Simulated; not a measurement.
# LuTe: stress in a strained cell

LuTe is deformed so: zz strain of +2 %. What stress and forces result, by LAPW, PAW and all-electron datasets made for the crystal?

Program: an electronic-structure code. Level of theory: DFT PBEsol, scalar-relativistic. These are calculated values, not measurements.

## 1. The system as given

It takes space group Fm-3m (No. 225, cubic). Conventional cell: a = 5.961 Å, b = 5.961 Å, c = 5.961 Å, α = 90.00°, β = 90.00°, γ = 90.00°. Lu (site symmetry m-3m) has 6 Te at 2.98 Å as nearest neighbours. Te (site symmetry m-3m) is surrounded by 6 Lu at 2.98 Å.

Coordinates:

```xyz
2
Lattice="0.0000 2.9805 2.9805 2.9805 0.0000 2.9805 2.9805 2.9805 0.0000" Properties=species:S:1:pos:R:3 pbc="T T T"
Lu    0.0000    0.0000    0.0000
Te    2.9805    2.9805    2.9805
```

Atoms are numbered in the order of the input: Lu1, Te2.

## 2. The deformed structure

Space group Fm-3m before, I4/mmm after.

## 3. LAPW, all electrons

Contents of input.yaml:

```yaml
crystal:
  lattice:
    - [0.0, 2.9805, 3.04011]
    - [2.9805, 0.0, 3.04011]
    - [2.9805, 2.9805, 0.0]
  atoms:
    - { symbol: Lu, position: [0.0, 0.0, 0.0] }
    - { symbol: Te, position: [0.5, 0.5, 0.5] }
kpoints:
  mp_grid: { grid: [12, 12, 12] }
  band_path:
    path:
      - [0.0, 0.0, 0.0]
      - [0.0, 0.5, 0.5]
      - [0.25, 0.75, 0.5]
      - [0.0, 0.5, 0.0]
      - [0.0, 0.0, 0.0]
      - [0.5, 0.5, 0.0]
      - [0.3701460977, 0.6298539023, 0.0]
      - [-0.3701460977, 0.3701460977, 0.0]
      - [0.0, 0.0, 0.0]
    npoints: 5
scf:
  occupations: { method: fermi_dirac, width: 0.03 }
hamiltonian:
  xc: pbesol
  pseudopotentials: { kind: all_electron, lapw: { basis_error: 0.001 } }
output:
  forces: true
  stress: true
  eigenvalues: true
```

The run is started by

```bash
dft run input.yaml --threads 1 --pin off --max-ram 3072MiB --backend cpu --events-out ev --progress --plain --runs-dir out
```

The program printed, shortened:

```text
LAPW: plane waves up to 7.765 Å⁻¹, error target 1.0e-3 eV per atom; small_component_spin mean_spin; Te in spheres of 1.443 Å, 24 of its electrons in bands, Dirac shells []; Lu in spheres of 1.538 Å, 35 of its electrons in bands, Dirac shells []
[...]
Pseudopotentials: kind: all_electron
Pseudopotential: Lu, LAPW, valence charge 35, Koelling and Harmon's equation, gaussian nucleus
Pseudopotential: Te, LAPW, valence charge 24, Koelling and Harmon's equation, gaussian nucleus
Functional definition: PBEsol
[...]
Crystal: 2 atoms, lattice volume = 54.013 Å³
Basis set: ecut = 229.71484636949825 eV, 411 PW (Γ), exchange–correlation at level 2
Bands: 36, of which v1, the nominal top of the filled ones, is band 30 counted from 1 (29 counted from 0)
Symmetry: 16 space group operations
Space group: I4/mmm (ITA 139), of the structure as read, at distance tolerance 3.8e-5 Å
k-points: 163 of 1728
[...]
SCF iter   1: F=—  HF=-580930.367263 eV  |F-HF|=—  |Δ(HF+E_count)|=         —  Δρ=1.34e-2  dr2=1.93e-1  ethr=3.27e-4  ⟨swp⟩=2.9  Hψ=37282  notcnv=0
[...]
the basis was enlarged: its passes take 45.6 KiB over the memory plan, 1 of 1 planned eigensolver slots
[...]
SCF iter  10: F=-580930.290676 eV  HF=-580930.290676 eV  |F-HF|=6.17e-9  |Δ(HF+E_count)|=   2.49e-8  Δρ=5.33e-6  dr2=2.31e-8  ethr=7.68e-10  ⟨swp⟩=2.0  Hψ=17571  notcnv=0
[...]
NSCF: frozen V_eff on 41 k-points
SCF converged after 10 iterations
Free energy (F): -580930.290676 eV
[...]
E sigma→0 (E₀):  -580930.289660 eV
Entropy (-TS):   -0.002033 eV (-1.016 meV/atom)
Fermi energy:    16.569371 eV
[...]
--- Forces (eV/Å), atoms counted from 1 ---
  atom   1  Lu    -0.00000000     0.00000000     0.00000000
  atom   2  Te     0.00000000    -0.00000000     0.00000000
[...]
--- Stress (GPa, compression-positive) ---
       -0.577408       0.000000       0.000000
        0.000000      -0.577408       0.000000
        0.000000       0.000000      -3.819953
  P = ⅓ Tr σ = -1.6583 GPa (-16.583 kbar)
--- Band table (eV; the first three rows and the last of 163) ---
[...]
```

Wall time 73 s (1 thread of Arm Neoverse V2, shared host); peak memory 0.76 GiB.

In short: pressure -1.66 GPa; no gap.

## 4. PAW with frozen cores

Contents of input.yaml:

```yaml
crystal:
  lattice:
    - [0.0, 2.9805, 3.04011]
    - [2.9805, 0.0, 3.04011]
    - [2.9805, 2.9805, 0.0]
  atoms:
    - { symbol: Lu, position: [0.0, 0.0, 0.0] }
    - { symbol: Te, position: [0.5, 0.5, 0.5] }
kpoints:
  mp_grid: { grid: [12, 12, 12] }
scf:
  occupations: { method: fermi_dirac, width: 0.03 }
hamiltonian:
  xc: pbesol
  pseudopotentials: { kind: paw }
output:
  forces: true
  stress: true
  eigenvalues: true
  efg: { contact_densities: true }
  write_density: true
  write_potential: true
  elf: true
  volumetric_format: npy
```

The run is started by

```bash
dft run input.yaml --threads 1 --pin off --max-ram 3072MiB --backend cpu --events-out ev --progress --plain --runs-dir out
```

The program printed, shortened:

```text
Te, Lu: output.efg is read without spin–orbit coupling, which moves field gradients at and beside such atoms by some per cent and up to a factor of two; PAW files take it under magnetization.noncollinear and magnetization.spin_orbit
[...]
Pseudopotentials: kind: paw
Pseudopotential: Lu, paw, valence charge 25, recommended cutoff 420 eV (normal)
Pseudopotential: Te, paw, valence charge 16, recommended cutoff 420 eV (normal)
Functional definition: PBEsol
[...]
Crystal: 2 atoms, lattice volume = 54.013 Å³
Basis set: ecut = 420 eV, 1055 PW (Γ), exchange–correlation on 60×60×60 points (8 copies of the dense FFT grid, shifted against one another)
Bands: 25, of which v1, the nominal top of the filled ones, is band 21 counted from 1 (20 counted from 0)
Symmetry: 16 space group operations
Space group: I4/mmm (ITA 139), of the structure as read, at distance tolerance 3.8e-5 Å
[...]
Free energy (F): -21515.203255 eV
[...]
E sigma→0 (E₀):  -21515.202239 eV
Entropy (-TS):   -0.002032 eV (-1.016 meV/atom)
Fermi energy:    14.617858 eV
[...]
--- Forces (eV/Å), atoms counted from 1 ---
  atom   1  Lu    -0.00000000    -0.00000000    -0.00000000
  atom   2  Te     0.00000000     0.00000000     0.00000000
[...]
--- Stress (GPa, compression-positive) ---
       -0.596265       0.000000       0.000000
        0.000000      -0.596265       0.000000
        0.000000       0.000000      -3.837136
  P = ⅓ Tr σ = -1.6766 GPa (-16.766 kbar)
--- PAW observables at the nuclei: V_zz in 10²¹ V/m², potentials from the cell's mean, atoms counted from 1 ---
  atom   1  Lu V_zz =    +3.609172   η = 0.0000   by run symmetry: allowed
            electrostatic potential = -13869.421419 V   contact ρ = 6955976.133816 e/Å³
  atom   2  Te V_zz =    +2.582272   η = 0.0000   by run symmetry: allowed
            electrostatic potential = -8652.106857 V   contact ρ = 1466615.707538 e/Å³
--- Band table (eV; the first three rows and the last of 163) ---
[... band rows left out ...]
[...]
```

Wall time 20 s (1 thread of Arm Neoverse V2, shared host); peak memory 0.52 GiB.

In short: pressure -1.68 GPa; no gap; Vzz Lu1 3.61 (η = 0.00), Te2 2.58 (η = 0.00) (10²¹ V/m²).

The fields are shown in the conventional cell of this run's space group, carried over from its grid by interpolation.

Density in a lattice plane of the grid's cell (edges 4.22 and 6.08 Å, at 0.000 of the third edge), which holds Lu and Te.

Ten even steps from '0' (0.05 e/Å³) to '9' (47.47 e/Å³):
```
5310000000000013
1100000000000001
0000000000000000
0000000000000000
0000000000000000
0000000000000000
0000000000000000
0000000000000000
2100000000000001
3210000000000012
2100000000000001
0000000000000000
0000000000000000
0000000000000000
0000000000000000
0000000000000000
0000000000000000
1100000000000001
5310000000000013
9620000000000026
```
Columns run along the first of these edges and rows up along the second, over one cell in 16 and 20 even steps from the bottom left corner. Atoms in the plane (fractional): Lu at (0.00, 0.00), Te at (0.00, 0.50).

ELF in the same plane.

Ten even steps from ' ' (0.01) to '@' (0.86):
```
@@@@@@**::  ....::....  ::**@@@@
@@@@##--..  ..........  ..--##@@
++==::..    ..........    ..::==
................................
======--::::..........::::--====
######**++--::......::--++**####
++****####++--::..::--++####****
::--==**####==::..::==####**==--
    ::++**##++--::--++##**++::  
==  ..==**##++--::--++##**==..  
    ::++**##++--::--++##**++::  
::--==**####==::..::==####**==--
++****####++--::..::--++####****
######**++--::......::--++**####
======--::::..........::::--====
................................
++==::..    ..........    ..::==
@@@@##--..  ..........  ..--##@@
@@@@@@**::  ....::....  ::**@@@@
@@@@@@##::  ..::::::..  ::##@@@@
```
Columns run along the first of these edges and rows up along the second, over one cell in 16 and 20 even steps from the bottom left corner. Atoms in the plane (fractional): Lu at (0.00, 0.00), Te at (0.00, 0.50).

Both are smooth fields of the valence electrons: close to the nuclei they are not physical.

The highest ELF values outside the cores: 0.66 on the Te–Lu line, 1.3 Å from Te; 0.66 beside Te, off the lines to its neighbours, 1.3 Å from Te.

## 5. Datasets made for this crystal

input.yaml, as its differences from that of step 4:

```diff
@@ -14,3 +14,3 @@
   xc: pbesol
-  pseudopotentials: { kind: paw }
+  pseudopotentials: { kind: all_electron, datasets: crystal }
 output:
@@ -20,5 +20 @@
   efg: { contact_densities: true }
-  write_density: true
-  write_potential: true
-  elf: true
-  volumetric_format: npy
```

The run is started by

```bash
dft run input.yaml --threads 1 --pin off --max-ram 3072MiB --backend cpu --events-out ev --progress --plain --runs-dir out
```

The program printed, shortened:

```text
[...]
band count auto-derived: 22 (N_el = 31.0; filled up to band 16; 20 by the electrons, moments and atoms)
Te, Lu: output.efg is read without spin–orbit coupling, which moves field gradients at and beside such atoms by some per cent and up to a factor of two; PAW files take it under magnetization.noncollinear and magnetization.spin_orbit
[...]
Pseudopotentials: kind: all_electron
Pseudopotential: Lu, paw, valence charge 25, recommended cutoff 340 eV (normal), Koelling and Harmon's equation, gaussian nucleus
Pseudopotential: Te, paw, valence charge 16, recommended cutoff 340 eV (normal), Koelling and Harmon's equation, gaussian nucleus
Functional definition: PBEsol
[...]
Crystal: 2 atoms, lattice volume = 54.013 Å³
Basis set: ecut = 340 eV, 757 PW (Γ), exchange–correlation on 54×54×54 points (8 copies of the dense FFT grid, shifted against one another)
[...]
--- Stress (GPa, compression-positive) ---
       -0.580039       0.000000       0.000000
        0.000000      -0.580039       0.000000
        0.000000       0.000000      -3.821798
  P = ⅓ Tr σ = -1.6606 GPa (-16.606 kbar)
  It holds what live shells' own plane waves past their cutoff add
--- PAW observables at the nuclei: V_zz in 10²¹ V/m², potentials from the cell's mean, atoms counted from 1 ---
  atom   1  Lu V_zz =    +3.865785   η = 0.0000   by run symmetry: allowed
            electrostatic potential = -13866.752937 V   contact ρ = 6952855.452387 e/Å³
  atom   2  Te V_zz =    +2.583108   η = 0.0000   by run symmetry: allowed
            electrostatic potential = -8650.111895 V   contact ρ = 1466441.528015 e/Å³
--- Band table (eV; the first three rows and the last of 163) ---
  k-point 0: bands = ["-40.9668", "-11.6544", "-11.6519", "-11.6519", "2.7502", "10.1826", "10.1826", "10.1827", "10.2483", "10.2671", "10.2684", "10.2684", "14.3475", "14.3718", "14.3718", "16.2070", "16.3685", "16.3685", "16.9158", "17.0672"]
[...]
```

Wall time 56 s (1 thread of Arm Neoverse V2, shared host); peak memory 1.5 GiB.

This run gives: pressure -1.66 GPa; no gap; Vzz Lu1 3.87 (η = 0.00), Te2 2.58 (η = 0.00) (10²¹ V/m²).

## 6. Side by side

Stress (GPa, compression positive):

```tsv
method	xx	yy	zz	yz	xz	xy
LAPW	-0.58	-0.58	-3.82	0.00	0.00	0.00
PAW	-0.60	-0.60	-3.84	0.00	0.00	0.00
crystal datasets	-0.58	-0.58	-3.82	0.00	0.00	0.00
```

| method | pressure (GPa) | Vzz Lu1 (10²¹ V/m²) | Vzz Te2 (10²¹ V/m²) | SCF cycles, all passes |
| --- | --- | --- | --- | --- |
| LAPW | -1.66 | – | – | 10 |
| PAW | -1.68 | 3.61 | 2.58 | 8 |
| crystal datasets | -1.66 | 3.87 | 2.58 | 9 |

## 7. What came out

| quantity | value |
| --- | --- |
| pressure | LAPW -1.66, PAW -1.68, crystal datasets -1.66 GPa |
| largest shear or deviatoric stress (LAPW) | 2.16 GPa |

What this shows: The largest part of the stress beyond the pressure is 2.16 GPa in size, in the zz component; the atoms are carried along and not relaxed. No run of the undeformed cell stands beside it, so the pressure holds what the given cell had before the change. PAW: stress within 0.02 GPa of LAPW. Crystal datasets: stress within 0.01 GPa of LAPW. Spin-orbit coupling is left out, though the cell holds Lu; in elements this heavy it can shift bands and gaps by tenths of an eV.
